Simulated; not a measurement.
# Sn2GeSe3: from a guess to a relaxed structure

Where does this trial cell of Sn2GeSe3 go when cell and atoms are let free?

Computed with an electronic-structure code (DFT PBE, scalar-relativistic, plane waves, PAW, unless a step's input says otherwise).

### Step 1. The structure to begin with

The structure is trigonal, space group P-3m1 (No. 164). Conventional cell: a = 4.318 Å, b = 4.318 Å, c = 10.614 Å, α = 90.00°, β = 90.00°, γ = 120.00°. Around Sn (site symmetry 3m) lie 6 Se at 3.10 to 3.11 Å. Ge (site symmetry -3m) is surrounded by 6 Se at 2.97 Å. Se (site symmetry -3m) is surrounded by 6 Sn at 3.10 Å. Se (site symmetry 3m) is surrounded by 3 Ge at 2.97 Å and 3 Sn at 3.11 Å.

Coordinates:

```xyz
6
Lattice="4.3175 0.0000 0.0000 -2.1588 3.7391 0.0000 0.0000 0.0000 10.6137" Properties=species:S:1:pos:R:3 pbc="T T T"
Sn    0.0000    2.4927    7.1518
Sn    2.1588    1.2464    3.4619
Ge    0.0000    0.0000    0.0000
Se    0.0000    0.0000    5.3069
Se    0.0000    2.4927    1.6062
Se    2.1588    1.2464    9.0075
```

The cell is invented: species swapped into a database cell of K3I2Br (P-3m1, No. 164), with Se on the K sites, Sn on the I sites and Ge on the Br sites. Lengths come from tabulated atomic sizes and are only a guess.

### Step 2. Probe: one point on a coarse mesh

Contents of input.yaml:

```yaml
crystal:
  lattice:
    - [4.31752265, 0.0, 0.0]
    - [-2.15876132, 3.73908429, 0.0]
    - [0.0, 0.0, 10.6137362]
  atoms:
    - { symbol: Sn, position: [0.33333333, 0.66666667, 0.67382771] }
    - { symbol: Sn, position: [0.66666667, 0.33333333, 0.32617229] }
    - { symbol: Ge, position: [0.0, 0.0, 0.0] }
    - { symbol: Se, position: [0.0, 0.0, 0.5] }
    - { symbol: Se, position: [0.33333333, 0.66666667, 0.15133436] }
    - { symbol: Se, position: [0.66666667, 0.33333333, 0.84866564] }
basis:
  ecutwfc: 420
kpoints:
  mp_grid: { grid: [6, 6, 2] }
hamiltonian:
  xc: pbe
scf:
  occupations: { method: gaussian, width: 0.1 }
  lower_state_search: "off"
output:
  forces: true
  stress: true
  eigenvalues: true
```

Command:

```
$ dft run input.yaml --threads 1 --pin off --max-ram 2560MiB --backend cpu --events-out ev --progress --plain --runs-dir out
```

The program printed, cut to the lines that bear on the results:

```text
Warning: RAYON_NUM_THREADS=1 ignored (pool sized by the plan → 1); use --threads N
[...]
Pseudopotentials: kind: paw
Pseudopotential: Sn, paw, valence charge 14, recommended cutoff 420 eV (normal), Sn.paw
Pseudopotential: Ge, paw, valence charge 14, recommended cutoff 420 eV (normal), Ge.paw
Pseudopotential: Se, paw, valence charge 16, recommended cutoff 420 eV (normal), Se.paw
Functional definition: PBE
[...]
Crystal: 6 atoms, lattice volume = 171.344 Å³
Basis set: ecut = 420 eV, 3365 PW (Γ), exchange–correlation on 60×60×144 points (8 copies of the dense FFT grid, shifted against one another)
Bands: 54, of which v1, the nominal top of the filled ones, is band 45 counted from 1 (44 counted from 0)
[...]
SCF converged after 6 iterations
Free energy (F): -32752.556946 eV
[...]
E sigma→0 (E₀):  -32752.554018 eV
Entropy (-TS):   -0.005856 eV (-0.976 meV/atom)
Fermi energy:    7.755928 eV
[...]
--- Forces (eV/Å), atoms counted from 1 ---
  atom   1  Sn     0.00000000     0.00000000     0.02966980
  atom   2  Sn    -0.00000000    -0.00000000    -0.02966980
  atom   3  Ge     0.00000000    -0.00000000     0.00000000
  atom   4  Se     0.00000000     0.00000000     0.00000000
  atom   5  Se    -0.00000000    -0.00000000     0.04160159
  atom   6  Se     0.00000000     0.00000000    -0.04160159
[...]
--- Stress (GPa, compression-positive) ---
       -3.999112      -0.000000       0.000000
       -0.000000      -3.999112      -0.000000
        0.000000       0.000000      -3.955946
  P = ⅓ Tr σ = -3.9847 GPa (-39.847 kbar)
--- Band table (eV; the first three rows and the last of 14) ---
[...]
```

It took 14 s on 1 thread of Intel Xeon at 2.50GHz (Skylake/Cascade Lake), shared host; peak memory 0.49 GiB.

Read-out: pressure -4.0 GPa, largest force 0.04 eV/Å, gap on this mesh 0.03 eV. The relaxation goes to the converged mesh at once.

[end of part 1 of 3]
